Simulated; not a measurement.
**BW: response to strain, displacements and fields**

This session takes BW and sets out to tighten the relaxation for response calculations, compute the phonons at Γ and, if it has a gap, its response to an electric field, read the electric field gradients at the nuclei and compute the elastic constants.

Computed with an electronic-structure code (DFT PBE, scalar-relativistic, plane waves, PAW, unless a step's input says otherwise).

1 further run of the same task is left out (set aside as unsound or not needed).

## Step 1: Starting point

It takes space group Cmcm (No. 63, orthorhombic). Conventional cell: a = 3.179 Å, b = 8.509 Å, c = 3.102 Å, α = 90.00°, β = 90.00°, γ = 90.00°. Around B (site symmetry m2m) lie 2 B at 1.87 Å and 7 W at 2.33 to 2.51 Å. Around W (site symmetry m2m) lie 7 B at 2.33 to 2.51 Å.

Structure file:

```
B W
1.0
     1.58968   -4.25472    0.00000
     1.58968    4.25472    0.00000
     0.00000    0.00000    3.10223
B W
2 2
Direct
  0.56099 0.43901 0.25000
  0.43901 0.56099 0.75000
  0.85544 0.14456 0.25000
  0.14456 0.85544 0.75000
```

It goes back to an entry of the Materials Project, which need not be the stable form.

It is the result of an earlier relaxation at this level (volume 10.49 Å³/atom; gap on the mesh: none (metal)).

## Step 2: Relaxing to 0.001 eV/Å, with the smearing for a metal

Response runs need a geometry at rest under their own mesh and occupations; hence this stricter relaxation.

input.yaml reads:

```yaml
crystal:
  lattice:
    - [1.5896848557, -4.2547249991, 0.0]
    - [1.5896848557, 4.2547249991, 0.0]
    - [0.0, 0.0, 3.1022322348]
  atoms:
    - { symbol: B, position: [0.560991955, 0.439008045, 0.25] }
    - { symbol: B, position: [0.439008045, 0.560991955, 0.75] }
    - { symbol: W, position: [0.8554418811, 0.1445581189, 0.25] }
    - { symbol: W, position: [0.1445581189, 0.8554418811, 0.75] }
basis:
  ecutwfc: 420
kpoints:
  mp_grid: { grid: [14, 14, 14] }
hamiltonian:
  xc: pbe
scf:
  occupations: { method: fermi_dirac, width: 0.15 }
output:
  forces: true
  stress: true
  eigenvalues: true
  write_density: true
  write_potential: true
  elf: true
  volumetric_format: npy
relax:
  adjacent_minimum: "off"
  f_tol: 0.001
  max_steps: 60
  cell: { stress_tol: 0.01 }
```

Launch:

```bash
dft run input.yaml --threads 1 --pin off --max-ram 3072MiB --backend cpu --events-out ev --progress --plain --runs-dir out
```

The program printed, shortened:

```text
Warning: RAYON_NUM_THREADS=1 ignored (pool sized by the plan → 1); use --threads N
band count auto-derived: 22 (N_el = 34.0; filled up to band 17; 21 by the electrons, moments and atoms)
[...]
Pseudopotentials: kind: paw
Pseudopotential: B, paw, valence charge 3, recommended cutoff 420 eV (normal), B.paw
Pseudopotential: W, paw, valence charge 14, recommended cutoff 420 eV (normal), W.paw
Functional definition: PBE
[...]
Crystal: 4 atoms, lattice volume = 41.965 Å³
Basis set: ecut = 420 eV, 813 PW (Γ), exchange–correlation on 64×64×48 points (8 copies of the dense FFT grid, shifted against one another)
Bands: 22, of which v1, the nominal top of the filled ones, is band 17 counted from 1 (16 counted from 0)
Symmetry: 8 space group operations
Space group: Cmcm (ITA 63), of the structure as read, at distance tolerance 3.5e-5 Å
k-points: 456 of 2744
[...]
SCF iter   1: F=—  HF=-21082.973469 eV  |F-HF|=—  |Δ(HF+E_count)|=         —  Δρ=3.85e-3  dr2=5.88e-3  ethr=1.77e-3  ⟨swp⟩=5.0  Hψ=46239  notcnv=0
[...]
relax step   1: F+E_penalty+E_count = -21082.97260918 eV  Δ(F+E_penalty+E_count) = +0.000e0 eV  max|allowed force component| = 3.496e-2 eV/Å  Δτ_max = 0.0000 Å  P = +0.262 GPa  Ω = 41.965 Å³  (6 SCF iters, dr2 threshold 1.00e-7 eV, accepted)
[...]
SCF converged after 8 iterations
Free energy (F): -21082.972709 eV
[...]
E sigma→0 (E₀):  -21082.913804 eV
Entropy (-TS):   -0.117809 eV (-29.452 meV/atom)
Fermi energy:    21.471226 eV
[...]
--- Forces (eV/Å), atoms counted from 1 ---
  atom   1  B      0.00000000     0.00021451     0.00000000
  atom   2  B      0.00000000    -0.00021451     0.00000000
  atom   3  W      0.00000000     0.00001735     0.00000000
  atom   4  W      0.00000000    -0.00001735     0.00000000
[...]
--- Stress (GPa, compression-positive) ---
        0.001564       0.000000       0.000000
        0.000000      -0.000242       0.000000
        0.000000       0.000000       0.003065
  P = ⅓ Tr σ = 0.0015 GPa (0.015 kbar)
--- Band table (eV; the first three rows and the last of 456) ---
[... band rows left out ...]
[...]
--- Relaxed structure (5 steps of the walk, 4 accepted, 2 SCFs on fresh bases) ---
  F+E_penalty+E_count = -21082.97270895 eV   max|allowed force component| = 2.145e-4 eV/Å   (the final SCF, on the basis selected at the relaxed cell)
  cell:  # Å, volume = 42.0009 Å³
    - [1.5903924704046586, -4.257814579078362, 0.0]
    - [1.5903924704046586, 4.257814579078362, 0.0]
    - [0.0, 0.0, 3.1012588037250506]
  atoms:
    - { symbol: B, position: [0.5609453428815886, 0.4390546571184114, 0.25] }
    - { symbol: B, position: [0.4390546571184114, 0.5609453428815886, 0.7499999999999999] }
    - { symbol: W, position: [0.8556006337271577, 0.14439936627284233, 0.25] }
    - { symbol: W, position: [0.14439936627284233, 0.8556006337271577, 0.7499999999999999] }
```

It took 2.8 min on 1 thread of Arm Neoverse V1, shared host; peak memory 0.61 GiB.

Step by step:

```
step  energy from step 1 (eV/cell)  largest force component (eV/Å)  pressure (GPa)  volume (Å³)
   1                        0.0000                          0.0350            0.26        41.96
   2                        0.0002                          0.0473           -0.39        42.06
   3                       -0.0001                          0.0024           -0.02        42.00
   4                       -0.0001                          0.0010            0.00        42.00
   5                       -0.0001                          0.0010            0.00        42.00
   6                       -0.0001                          0.0002            0.00        42.00
   7                       -0.0001                          0.0002            0.00        42.00
```

Step 1 is the start. Steps 5, 7 each repeat the geometry before them on a plane-wave basis chosen anew, so the energy can jump there without any move. Step 2 was tried and not accepted.

Lengths and angles in the start's conventional setting:

|  | before | after | change |
| --- | --- | --- | --- |
| a (Å) | 3.179 | 3.181 | 0.0 % |
| b (Å) | 8.509 | 8.516 | +0.1 % |
| c (Å) | 3.102 | 3.101 | 0.0 % |
| volume (Å³/atom) | 10.49 | 10.50 | +0.1 % |
| shortest distance (Å) | 1.866 | 1.866 | 0.0 % |
| space group (0.01 Å) | Cmcm | Cmcm | same |

Forces and stress were held to the start's 8 operations: a distortion of lower symmetry was not tested.

Axes a, b and c in the maps are those of this run's conventional cell (a, b, c = 3.181, 8.516, 3.101 Å).

Density in a lattice plane of the grid's cell (edges 8.52 and 3.10 Å, at 0.000 of the third edge), which holds B and W.

Ten even steps from '0' (0.24 e/Å³) to '9' (5.18 e/Å³):
```
000000000000000000059961
000000000000000000188881
000000000000000000059961
001221000000000000012210
016995000000000000000000
018888100000000000000000
016995000000000000000000
001221000000000000012210
```
Columns run along the first of these edges and rows up along the second, over one cell in 24 and 8 even steps from the bottom left corner. Atoms in the plane (fractional): B at (0.44, 0.25), B at (0.56, 0.75), W at (0.14, 0.25), W at (0.86, 0.75).

ELF in the same plane.

Ten even steps from '0' (0.01) to '9' (0.73):
```
342223455568733783398893
244445554457400583491184
342223455568733783398893
424664257889998875246642
339889338733786555432224
248119438500475445554444
339889338733786555432224
424664257889998875246642
```
Columns run along the first of these edges and rows up along the second, over one cell in 24 and 8 even steps from the bottom left corner. Atoms in the plane (fractional): B at (0.44, 0.25), B at (0.56, 0.75), W at (0.14, 0.25), W at (0.86, 0.75).

Both are smooth fields of the valence electrons: close to the nuclei they are not physical.

Maxima of ELF outside the ion cores: 0.73 on the B–B line, 0.9 Å from B; 0.68 beside B, off the lines to its neighbours, 0.9 Å from B.

## Step 3: Linear response at Γ

input.yaml reads:

```yaml
crystal:
  lattice:
    - [1.5903924704, -4.2578145791, 0.0]
    - [1.5903924704, 4.2578145791, 0.0]
    - [0.0, 0.0, 3.1012588037]
  atoms:
    - { symbol: B, position: [0.5609453429, 0.4390546571, 0.25] }
    - { symbol: B, position: [0.4390546571, 0.5609453429, 0.75] }
    - { symbol: W, position: [0.8556006337, 0.1443993663, 0.25] }
    - { symbol: W, position: [0.1443993663, 0.8556006337, 0.75] }
basis:
  ecutwfc: 420
kpoints:
  mp_grid: { grid: [14, 14, 14] }
hamiltonian:
  xc: pbe
scf:
  occupations: { method: fermi_dirac, width: 0.15 }
output:
  eigenvalues: true
phonons:
  method: dfpt
  eigenvectors: true
```

Launch:

```bash
dft run input.yaml --threads 1 --pin off --max-ram 3072MiB --backend cpu --events-out ev --progress --plain --runs-dir out
```

The program printed:

```text
Warning: RAYON_NUM_THREADS=1 ignored (pool sized by the plan → 1); use --threads N
band count auto-derived: 22 (N_el = 34.0; filled up to band 17; 21 by the electrons, moments and atoms)
zone centre: on kpoints.mp_grid the ground state, and the responses unless they are solved on pairs of k-points, stand on 456 of the mesh's 2744 k-points, reduced under 4 symmetry operations, with k and −k counted as one. Each operation leaves every solved displacement unchanged or reverses it
Engine: dft, aarch64-unknown-linux-gnu
[... 4 set-up lines as earlier in the session ...]
  parameter kappa = 0.804
  parameter beta = 0.06672455060314922
  exchange = pbe_x(kappa = kappa, mu = beta*pi^2/3)
  correlation = pbe_c(beta = beta)
Crystal: 4 atoms, lattice volume = 42.001 Å³
Basis set: ecut = 420 eV, 813 PW (Γ), exchange–correlation on 64×64×48 points (8 copies of the dense FFT grid, shifted against one another)
Bands: 22, of which v1, the nominal top of the filled ones, is band 17 counted from 1 (16 counted from 0)
[... 1 set-up line as earlier in the session ...]
k-points: 456 of 2744 (irreducible under 4 space group operations, time reversal used)
Non-local potential: B, projectors of the file, l = 0: 2, l = 1: 2, l = 2: 1
Non-local potential: W, projectors of the file, l = 0: 3, l = 1: 2, l = 2: 2, l = 3: 1
PAW form: soft (Blöchl's): semilocal exchange-correlation on the pseudo side does not see the compensation charge
PAW one-centre angular grid: B, 110 points (default); XC on 64 Gauss nodes
PAW one-centre angular grid: W, 590 points (default); XC on 64 Gauss nodes
Initial density: superposition of atomic densities (neutral atoms: chi_scale 0, normalization atom), corrected by the library's trained network
Initial wavefunctions: pseudopotential atomic-orbital guess
Functional: x = pbe(κ = 0.804, μ = 0.2195149727645171), c = pbe(β = 0.06672455060314922)
SCF iter   1: F=—  HF=-21082.973560 eV  |F-HF|=—  |Δ(HF+E_count)|=         —  Δρ=3.84e-3  dr2=5.84e-3  ethr=1.77e-3  ⟨swp⟩=5.0  Hψ=46219  notcnv=0
preconditioner: auto → Kerker (q_TF=auto, 2.634 Å⁻¹)  [metal: Δε(μ)=0.002 eV  Ē_g=7.914 eV  σ=0.150 eV  W_gap=0.00  n_scr=12 (ndim 8)  ℏωp=24.3 eV  f_vac=0.000  D(μ)=1.61/eV (n_scr^D=12)]
SCF iter   2: F=—  HF=-21082.972922 eV  |F-HF|=—  |Δ(HF+E_count)|=   6.38e-4  Δρ=2.12e-3  dr2=1.74e-3  ethr=1.72e-5  ⟨swp⟩=1.0  Hψ=13690  notcnv=0
SCF iter   3: F=—  HF=-21082.972710 eV  |F-HF|=—  |Δ(HF+E_count)|=   2.11e-4  Δρ=2.09e-4  dr2=1.39e-5  ethr=5.11e-6  ⟨swp⟩=2.0  Hψ=13562  notcnv=0
SCF iter   4: F=—  HF=-21082.972708 eV  |F-HF|=—  |Δ(HF+E_count)|=   1.74e-6  Δρ=3.28e-5  dr2=2.34e-7  ethr=4.08e-8  ⟨swp⟩=2.0  Hψ=14327  notcnv=0
SCF iter   5: F=—  HF=-21082.972709 eV  |F-HF|=—  |Δ(HF+E_count)|=   5.24e-7  Δρ=6.53e-6  dr2=1.26e-8  ethr=6.88e-10  ⟨swp⟩=2.5  Hψ=16561  notcnv=0
SCF iter   6: F=—  HF=-21082.972709 eV  |F-HF|=—  |Δ(HF+E_count)|=  6.69e-10  Δρ=7.69e-7  dr2=1.61e-10  ethr=3.70e-11  ⟨swp⟩=2.5  Hψ=14964  notcnv=0
SCF iter   7: F=-21082.972709 eV  HF=-21082.972709 eV  |F-HF|=7.28e-12  |Δ(HF+E_count)|=  1.09e-11  Δρ=1.29e-7  dr2=4.73e-12  ethr=1.00e-12  ⟨swp⟩=6.4  Hψ=48247  notcnv=0
SCF 1 converged in 7 iterations: F = -21082.972709 eV  dr2 = 4.73e-12
DFPT response loops at Γ: preconditioner auto → Kerker (q_TF=auto, 2.634 Å⁻¹) (partly filled bands, converged f_vac=0.000); β = 1.00, the filter's whole step (`scf.mixing.beta` (0.50) is not read by the response loops under this deck's `scf.mixing.preconditioner`; to damp them name `kerker` or `kerker_dos`, under which they read `scf.mixing.beta`, and type it under 1.00, their step now; both keys bind the ground state too); Broyden in place of MSR1
SCF converged after 7 iterations
Free energy (F): -21082.972709 eV
Harris-Foulkes:  -21082.972709 eV  (|F-HF|=7.28e-12)
Internal energy: -21082.854900 eV  (E = F + TS)
E sigma→0 (E₀):  -21082.913804 eV
Entropy (-TS):   -0.117809 eV (-29.452 meV/atom)
Fermi energy:    21.471226 eV
--- Per-component energies (eV) ---
  E_band       = -133.434653
  E_kinetic    = 1004.986123
  E_local      = -1304.123178  (includes V_loc(G=0)·N_el)
  E_nonlocal   = 22.050932
  E_hartree    = 478.950278
  E_xc         = -601.310409
  E_vxc        = -558.115066  (∫ρ·V_xc dr)
  E_paw        = -17282.545798  (= ΣΔE_a)
  E_vpaw       = -256.133894  (= ΣTr[D̂ρ^β])
  E_aug_tail   = -0.000122  (compensation charges beyond the density's cutoff)
  E_ewald      = -3400.862726
  E_smearing   = -0.117809  (= −TS)
  E_closure    = 0.000000  (closes the sum)
  Σ components = -21082.972709   (vs F -21082.972709, Δ=0.00e0)
--- Band table (eV; the first three rows and the last of 456) ---
  k-point 0: bands = ["-53.1137", "-53.0140", "-17.7862", "-17.4247", "-17.4139", "-17.2086", "-17.0320", "-17.0104", "7.3515", "12.5577", "16.0501", "16.4392", "16.7833", "16.9982", "18.6995", "20.1787", "20.7647", "21.4782", "22.6026", "22.6119", "23.7129", "25.4370"]
  k-point 1: bands = ["-53.1119", "-53.0147", "-17.7760", "-17.4252", "-17.4205", "-17.2097", "-17.0519", "-17.0178", "7.4385", "12.6407", "15.8233", "16.5091", "16.7227", "17.0927", "18.6052", "19.9237", "20.7500", "21.5768", "22.5423", "22.6367", "23.6655", "25.6964"]
  k-point 2: bands = ["-53.1065", "-53.0167", "-17.7461", "-17.4559", "-17.4081", "-17.2131", "-17.1078", "-17.0402", "7.6941", "12.8750", "15.2632", "16.5668", "16.7040", "17.2913", "18.3295", "19.2860", "20.7629", "21.8514", "22.5245", "22.7407", "23.6027", "25.9484"]
  k-point 455: bands = ["-53.0517", "-53.0517", "-17.8233", "-17.8233", "-17.2856", "-17.2856", "-17.0644", "-17.0644", "10.9402", "10.9402", "15.5282", "15.5282", "17.5324", "17.5324", "18.2146", "18.2146", "20.3339", "20.3339", "21.5030", "21.5030", "24.0087", "24.0087"]
--- Phonons (Γ-DFPT): 6 representative perturbations + reference, on 456 of 2744 k-points (Σ response iterations 18) ---
  k mesh reduced under 4 symmetry operations, with k and −k counted as one. Each operation leaves every solved displacement unchanged or reverses it
  ASR residual: 1.688e-3 → 0.000e0 eV/Å²; symmetrization residual: 5.132e-6 eV/Å²
  ASR residual per site (eV/Å²): 3.78e-5 3.78e-5 1.69e-3 1.69e-3
  Γ frequencies (cm⁻¹): 0.00 0.00 0.00 150.68 160.64 200.48 464.89 479.94 550.11 564.27 570.19 649.93
  non-analytic LO–TO correction: not included (Born effective charges unavailable; polar crystals: no LO–TO splitting at Γ)
```

Run time: 4.6 min. Hardware: 1 thread of Arm Neoverse V1, shared host; peak memory 1.5 GiB.

Optical levels at the zone centre, without the three acoustic modes (i: imaginary):

| cm⁻¹ | meV | modes |
| --- | --- | --- |
| 151 | 18.7 | 1 |
| 161 | 19.9 | 1 |
| 200 | 24.9 | 1 |
| 465 | 57.6 | 1 |
| 480 | 59.5 | 1 |
| 550 | 68.2 | 1 |
| 564 | 70.0 | 1 |
| 570 | 70.7 | 1 |
| 650 | 80.6 | 1 |

Displacements in the lowest optical mode (151 cm⁻¹), eigenvector over the root of the mass, scaled so that the longest move is 1.

| atom | x | y | z |
| --- | --- | --- | --- |
| B1 | -0.20 | 0.00 | 0.00 |
| B2 | 0.20 | 0.00 | 0.00 |
| W3 | 1.00 | 0.00 | 0.00 |
| W4 | -1.00 | 0.00 | 0.00 |

Displacements in the highest mode (650 cm⁻¹), eigenvector over the root of the mass, scaled so that the longest move is 1.

| atom | x | y | z |
| --- | --- | --- | --- |
| B1 | 0.00 | 0.00 | -1.00 |
| B2 | 0.00 | 0.00 | 1.00 |
| W3 | 0.00 | 0.00 | -0.02 |
| W4 | 0.00 | 0.00 | 0.02 |

## Step 4: Electric field gradients at the nuclei

Changes to input.yaml since step 3:

```diff
@@ -19,5 +19,11 @@
 output:
+  forces: true
+  stress: true
   eigenvalues: true
-phonons:
-  method: dfpt
-  eigenvectors: true
+  efg: {}
+checkpoint:
+  read: start.run
+  write: ck
+  compress: false
+  write_wavefunctions: false
+  write_every: 100000
```

Launch:

```bash
dft run input.yaml --threads 1 --pin off --max-ram 3072MiB --backend cpu --events-out ev --progress --plain --runs-dir out
```

The program printed, shortened:

```text
Warning: RAYON_NUM_THREADS=1 ignored (pool sized by the plan → 1); use --threads N
band count auto-derived: 22 (N_el = 34.0; filled up to band 17; 21 by the electrons, moments and atoms)
W: output.efg is read without spin–orbit coupling, which moves field gradients at and beside such atoms by some per cent and up to a factor of two; PAW files take it under magnetization.noncollinear and magnetization.spin_orbit
[...]
[... 4 set-up lines as earlier in the session ...]
[...]
Crystal: 4 atoms, lattice volume = 42.001 Å³
Basis set: ecut = 420 eV, 813 PW (Γ), exchange–correlation on 64×64×48 points (8 copies of the dense FFT grid, shifted against one another)
[...]
  atom   4  W      0.00000000    -0.00001720     0.00000000
[...]
--- Stress (GPa, compression-positive) ---
        0.001564       0.000000       0.000000
        0.000000      -0.000242       0.000000
        0.000000       0.000000       0.003064
  P = ⅓ Tr σ = 0.0015 GPa (0.015 kbar)
--- PAW observables at the nuclei: V_zz in 10²¹ V/m², potentials from the cell's mean, atoms counted from 1 ---
  atom   1  B  V_zz =    -0.268197   η = 0.6300   by run symmetry: allowed
            electrostatic potential = -340.877302 V   contact ρ = none
  atom   2  B  V_zz =    -0.268197   η = 0.6300   by run symmetry: allowed
            electrostatic potential = -340.877302 V   contact ρ = none
  atom   3  W  V_zz =    +4.879686   η = 0.3638   by run symmetry: allowed
            electrostatic potential = -14818.391416 V   contact ρ = none
  atom   4  W  V_zz =    +4.879686   η = 0.3638   by run symmetry: allowed
            electrostatic potential = -14818.391416 V   contact ρ = none
--- Band table (eV; the first three rows and the last of 456) ---
[... band rows left out ...]
[...]
```

It took 21 s on 1 thread of Arm Neoverse V1, shared host; peak memory 0.6 GiB.

Field gradients at the distinct sites:

| atom | V_zz (10²¹ V/m²) | η |
| --- | --- | --- |
| B1 | -0.268 | 0.63 |
| W3 | 4.88 | 0.36 |

[end of part 1 of 2]
